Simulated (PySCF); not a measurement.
# CH4ClFOSi2 (SMILES F[Si]1(Cl)CO[SiH2]1): wB97M-V/6-31G(d) (spherical functions)

What is the energy change on altering one bond length of CH4ClFOSi2 at wB97M-V/6-31G* (spherical functions)? 

Program for the calculation: PySCF 2.14.0.

9 further runs of the same task are left out: 4 that didn't finish, 5 set aside as unsound or not needed.

## (1) The structure to begin with

CH4ClFOSi2 has 10 atoms, charge 0, and is taken as a singlet. As SMILES, `F[Si]1(Cl)CO[SiH2]1`. The shape is that of a PBE0-D4/def2-TZVP optimisation.

Bond lengths: F1–Si2 1.593 Å, Si2–Cl3 2.044 Å, Si2–C4 1.904 Å, C4–O5 1.445 Å, Si2–Si6 2.322 Å, O5–Si6 1.675 Å, C4–H7 1.095 Å, C4–H8 1.093 Å, Si6–H9 1.487 Å, Si6–H10 1.486 Å. Some angles: F1–Si2–Cl3 106.6°, F1–Si2–C4 115.1°, F1–Si2–Si6 122.6°, Cl3–Si2–C4 114.7°, Cl3–Si2–Si6 120.7°, C4–Si2–Si6 73.9°, Si2–C4–O5 98.2°, C4–O5–Si6 110.3°, Si2–Si6–O5 77.4°, Si2–C4–H7 114.2°.

## (2) A single-point energy at wB97M-V/6-31G(d) (spherical functions)

Contents of input.py:

```python
from pyscf import gto, dft

molecule = gto.M(
    atom='''
F       -0.483000      -1.805300       1.639300
Si       0.350000      -0.911700       0.616200
Cl       2.171000      -1.815200       0.402300
C       -0.537900      -0.516200      -1.021200
O       -0.487400       0.925300      -0.939200
Si       0.156800       1.400700       0.532300
H       -1.578100      -0.854400      -1.061300
H       -0.026400      -0.852000      -1.926700
H       -0.831200       2.105800       1.391800
H        1.349300       2.271700       0.369100
''',
    max_memory=1860,
    charge=0,
    basis='6-31g*',
    verbose=3,
)

myscf = dft.RKS(molecule, xc='wb97m-v')
myscf.nlcgrids.level = 1
myscf.conv_tol = 1e-10
myscf.grids.level = 5
myscf.kernel()
if not myscf.converged:
    myscf = myscf.newton().run(myscf.mo_coeff, myscf.mo_occ)

e_final = myscf.e_tot
print('Final energy', e_final)
```

Run with:

```console
$ OMP_NUM_THREADS=1 python input.py
```

Output:

```text
converged SCF energy = -1254.69532462566
Final energy -1254.695324625664
```

Wall time 3 min (1 thread of Arm Neoverse V2, shared host); peak memory 0.57 GiB.

## (3) The distorted shape at the same level

Contents of mol.xyz:

```xyz
10

F     -1.482583    -2.877602     2.867000
Si     0.350000    -0.911700     0.616200
Cl     2.171000    -1.815200     0.402300
C     -0.537900    -0.516200    -1.021200
O     -0.487400     0.925300    -0.939200
Si     0.156800     1.400700     0.532300
H     -1.578100    -0.854400    -1.061300
H     -0.026400    -0.852000    -1.926700
H     -0.831200     2.105800     1.391800
H      1.349300     2.271700     0.369100
```

Contents of job.py:

```python
from pyscf import gto, dft

mol = gto.Mole()
mol.atom = 'mol.xyz'
mol.verbose = 4
mol.max_memory = 1860
mol.charge = 0
mol.basis = '6-31g*'
mol.build()

mf = dft.RKS(mol)
mf.xc = 'wb97m-v'
mf.nlcgrids.level = 1
mf.grids.level = 5
mf.conv_tol = 1e-10
mf.kernel()
if not mf.converged:
    mf = mf.newton().run(mf.mo_coeff, mf.mo_occ)

etot = mf.e_tot
print('E = %.10f Eh' % etot)
```

Run with:

```console
$ OMP_NUM_THREADS=1 python job.py
```

Output:

```text
PySCF version 2.14.0

[INPUT] num. atoms = 10
[INPUT] num. electrons = 72
[INPUT] charge = 0
[INPUT] spin (= nelec alpha-beta = 2S) = 0
[INPUT] symmetry False subgroup None
[INPUT] Mole.unit = angstrom
[INPUT] Symbol           X                Y                Z      unit          X                Y                Z       unit  Magmom
[INPUT]  1 F     -1.482583000000  -2.877602000000   2.867000000000 AA   -2.801675826936  -5.437879675501   5.417844799128 Bohr   0.0
[INPUT]  2 Si     0.350000000000  -0.911700000000   0.616200000000 AA    0.661404143598  -1.722863307766   1.164449237957 Bohr   0.0
[INPUT]  3 Cl     2.171000000000  -1.815200000000   0.402300000000 AA    4.102595416431  -3.430230861311   0.760236819913 Bohr   0.0
[INPUT]  4 C     -0.537900000000  -0.516200000000  -1.021200000000 AA   -1.016483682404  -0.975476625500  -1.929788318406 Bohr   0.0
[INPUT]  5 O     -0.487400000000   0.925300000000  -0.939200000000 AA   -0.921052513113   1.748563583060  -1.774830776192 Bohr   0.0
[INPUT]  6 Si     0.156800000000   1.400700000000   0.532300000000 AA    0.296309056332   2.646939382678   1.005901216106 Bohr   0.0
[INPUT]  7 H     -1.578100000000  -0.854400000000  -1.061300000000 AA   -2.982176797176  -1.614582000828  -2.005566336001 Bohr   0.0
[INPUT]  8 H     -0.026400000000  -0.852000000000  -1.926700000000 AA   -0.049888769689  -1.610046658129  -3.640935324200 Bohr   0.0
[INPUT]  9 H     -0.831200000000   2.105800000000   1.391800000000 AA   -1.570740354738   3.979385273109   2.630120820170 Bohr   0.0
[INPUT] 10 H      1.349300000000   2.271700000000   0.369100000000 AA    2.549807459876   4.292890837174   0.697497912577 Bohr   0.0

nuclear repulsion = 406.287533800232
number of shells = 50
number of NR pGTOs = 250
number of NR cGTOs = 104
basis = 6-31g*
ecp = {}

******** <class 'pyscf.dft.rks.RKS'> ********
method = RKS
initial guess = minao
damping factor = 0
level_shift factor = 0
DIIS = <class 'pyscf.scf.diis.CDIIS'>
diis_start_cycle = 1
diis_space = 8
diis_damp = 0
SCF conv_tol = 1e-10
SCF conv_tol_grad = None
SCF max_cycles = 50
direct_scf = True
direct_scf_tol = 1e-13
XC library pyscf.dft.libxc version 7.0.0
    S. Lehtola, C. Steigemann, M. J.T. Oliveira, and M. A.L. Marques.,  SoftwareX 7, 1–5 (2018)
XC functionals = wb97m-v
radial grids:
    Treutler-Ahlrichs [JCP 102, 346 (1995); DOI:10.1063/1.469408] (M4) radial grids

becke partition: Becke, JCP 88, 2547 (1988); DOI:10.1063/1.454033
pruning grids: <function nwchem_prune>
grids dens level: 5
symmetrized grids: False
atomic radii adjust function: <function treutler_atomic_radii_adjust>
** Following is NLC and NLC Grids **
NLC functional = wb97m-v
radial grids:
    Treutler-Ahlrichs [JCP 102, 346 (1995); DOI:10.1063/1.469408] (M4) radial grids

becke partition: Becke, JCP 88, 2547 (1988); DOI:10.1063/1.454033
pruning grids: <function nwchem_prune>
grids dens level: 1
symmetrized grids: False
atomic radii adjust function: <function treutler_atomic_radii_adjust>
small_rho_cutoff = 0
Set gradient conv threshold to 1e-05
Initial guess from minao.
tot grids = 354152
tot grids = 44688
init E= -1254.84596267129
  HOMO = -0.273592504540045  LUMO = -0.146129707880478  gap/eV = 3.46844
cycle= 1 E= -1254.12574698301  delta_E= 0.72  |g|= 1.11  |ddm|= 2.83
  HOMO = -0.0732555618665449  LUMO = -0.046499884611507  gap/eV = 0.72806
cycle= 2 E= -1242.15528393744  delta_E=   12  |g|= 3.12  |ddm|= 8.69
  HOMO = -0.300025439468114  LUMO = -0.102521347466839  gap/eV = 5.37436
cycle= 3 E= -1254.09109676419  delta_E= -11.9  |g|= 1.27  |ddm|=  8.6
  HOMO = -0.350293508055652  LUMO = -0.103269538458133  gap/eV = 6.72186
cycle= 4 E= -1254.20276343438  delta_E= -0.112  |g|= 0.993  |ddm|= 0.299
  HOMO = -0.320101055029571  LUMO = -0.106633110686642  gap/eV = 5.80876
cycle= 5 E= -1254.34186845953  delta_E= -0.139  |g|= 0.494  |ddm|= 0.643
  HOMO = -0.209521196324258  LUMO = -0.123407933180081  gap/eV = 2.34326
cycle= 6 E= -1254.43221354863  delta_E= -0.0903  |g|= 0.158  |ddm|= 0.882
  HOMO = -0.253240559688988  LUMO = -0.102418083257471  gap/eV = 4.10409
cycle= 7 E= -1254.4320498277  delta_E= 0.000164  |g|= 0.22  |ddm|= 0.334
  HOMO = -0.266232782656598  LUMO = -0.10494053043907  gap/eV = 4.38899
cycle= 8 E= -1254.43370932912  delta_E= -0.00166  |g|= 0.197  |ddm|= 0.0643
  HOMO = -0.276611135343915  LUMO = -0.106161542400873  gap/eV = 4.63817
cycle= 9 E= -1254.4373808126  delta_E= -0.00367  |g|= 0.144  |ddm|= 0.0904
  HOMO = -0.297553841320584  LUMO = -0.106625370265691  gap/eV = 5.19543
cycle= 10 E= -1254.44112409811  delta_E= -0.00374  |g|= 0.0446  |ddm|= 0.127
  HOMO = -0.308169181948598  LUMO = -0.106263022698152  gap/eV = 5.49415
cycle= 11 E= -1254.44151133623  delta_E= -0.000387  |g|= 0.00652  |ddm|= 0.0343
  HOMO = -0.308588701944074  LUMO = -0.106111995117118  gap/eV = 5.50967
cycle= 12 E= -1254.44152594862  delta_E= -1.46e-05  |g|= 0.00104  |ddm|= 0.0128
  HOMO = -0.308950221162924  LUMO = -0.106217515429978  gap/eV = 5.51664
cycle= 13 E= -1254.44152653341  delta_E= -5.85e-07  |g|= 0.000526  |ddm|= 0.00259
  HOMO = -0.308838354897812  LUMO = -0.106230278077435  gap/eV = 5.51325
cycle= 14 E= -1254.44152669632  delta_E= -1.63e-07  |g|= 9.88e-05  |ddm|= 0.00185
  HOMO = -0.308856100123981  LUMO = -0.10623067446236  gap/eV = 5.51372
cycle= 15 E= -1254.44152671306  delta_E= -1.67e-08  |g|= 3.28e-05  |ddm|= 0.000436
  HOMO = -0.308859094406254  LUMO = -0.106230565953254  gap/eV = 5.51380
cycle= 16 E= -1254.44152671552  delta_E= -2.46e-09  |g|= 1.97e-05  |ddm|= 0.000204
  HOMO = -0.308857680739281  LUMO = -0.106230964496846  gap/eV = 5.51375
cycle= 17 E= -1254.44152671594  delta_E= -4.25e-10  |g|= 7.45e-06  |ddm|= 7.22e-05
  HOMO = -0.308856308008234  LUMO = -0.106230142056882  gap/eV = 5.51374
cycle= 18 E= -1254.44152671605  delta_E= -1.03e-10  |g|= 4.89e-06  |ddm|= 2.73e-05
  HOMO = -0.308855853947735  LUMO = -0.106230134452222  gap/eV = 5.51373
cycle= 19 E= -1254.44152671616  delta_E= -1.11e-10  |g|= 3.52e-06  |ddm|= 3.68e-05
  HOMO = -0.308856031763508  LUMO = -0.106230155928343  gap/eV = 5.51373
cycle= 20 E= -1254.44152671624  delta_E= -7.75e-11  |g|= 2.27e-06  |ddm|= 3.48e-05
  HOMO = -0.308856047638691  LUMO = -0.106230148058684  gap/eV = 5.51373
Extra cycle  E= -1254.44152671625  delta_E= -1.48e-11  |g|= 1.91e-06  |ddm|= 1.01e-05
converged SCF energy = -1254.44152671625
E = -1254.4415267163 Eh
```

Run time: 4.6 min. Hardware: 1 thread of Arm Neoverse V2, shared host; peak memory 0.57 GiB.

## (4) What came out

At wB97M-V/6-31G* (spherical functions):

| quantity | value |
| --- | --- |
| first shape: total energy | -1254.69532 Eh |
| first shape: dipole moment | 0.59 D |
| first shape: HOMO energy | -9.97 eV |
| first shape: LUMO energy | 1.31 eV |
| first shape: HOMO–LUMO gap | 11.28 eV |
| distorted shape: total energy | -1254.44153 Eh |
| distorted shape: dipole moment | 7.80 D |
| distorted shape: HOMO energy | -8.40 eV |
| distorted shape: LUMO energy | -2.89 eV |
| distorted shape: HOMO–LUMO gap | 5.51 eV |
| energy change with the F1–Si2 bond stretched from 1.593 to 3.506 Å | 6.906 eV |

With the F1–Si2 bond stretched from 1.593 to 3.506 Å the energy rises by 6.91 eV (666 kJ/mol). The first shape isn't relaxed at this level, so the change isn't measured from a minimum. A restricted reference can't describe the breaking bond well at this length.
